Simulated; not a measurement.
## CoIr under changes of volume

One of the cells (12.708 Å³/atom); the others are scaled copies at fixed shape and fractional positions:

```
CELL_PARAMETERS angstrom
2.67464 0.00000 0.00000
-1.33732 2.31631 0.00000
0.00000 0.00000 4.10252
ATOMIC_POSITIONS crystal
Ir 0.66667 0.33333 0.50000
Co 0.00000 0.00000 0.00000
```

The cell comes from a database or a generator and needn't be the stable form of this composition.

| Item | Value |
| --- | --- |
| Program | unnamed code |
| Functional | PBEsol |
| Potentials or basis | built-in PAW |
| Cutoff | 420 eV (not typed: the program's choice for these potentials) |
| k mesh | 11 × 11 × 7 |
| Occupations | fermi-dirac, width 0.05 eV |
| Spin | collinear spin, ferromagnetic start |
| Starting moments | [0.6, 2.0] μB |

```tsv
volume (Å³/atom)	energy over the lowest point (meV/atom)	pressure (GPa)	moment (μB per cell)
11.946	16.79	12.2	1.30
12.200	3.40	5.4	1.43
12.454	0.00	-0.4	1.61
12.708	4.62	-5.4	1.78
12.962	16.77	-10.0	1.91
13.216	36.02	-14.3	2.01
13.471	?	?	?
```

Q: What does the run at 13.471 Å³/atom give?

A: Energy over the lowest point 61.60 meV/atom; pressure -18.0 GPa; moment 2.10 μB per cell.

Worked out: A Birch-Murnaghan fit of order 3 (a polynomial in V^(-2/3)) to the other rows has its minimum at 12.43 Å³/atom with B0 = V·E''(V) = 263 GPa and B' = 4.5 at fixed shape and positions, which overstates the stiffness. It gives 61.22 meV/atom at 13.471 Å³/atom, against the run's 61.60, and -dE/dV = -17.6 GPa, against -18.0. A parabola through the other rows of the moment, of slope 0.408 μB per Å³/atom there, extrapolates to 2.13 μB, against the run's 2.10.

Energies are extrapolated to zero smearing.

Caveats: the PAW data sets come from PBE, with cores solved anew for the run's functional, which leaves a small shift of forces and pressure.

Cost: 7 timed runs behind this (PBEsol single point; inputs of 2 atoms) needed 6.6 to 8.5 s of wall time each (median 7.2 s), on one thread of Intel Xeon at 2.3 GHz. Launch command: `dft run input.yaml --threads 1 --pin off --max-ram 3584MiB --backend cpu --events-out ev --progress --plain --runs-dir out`. The hosts were shared with other jobs. The program was a development build.
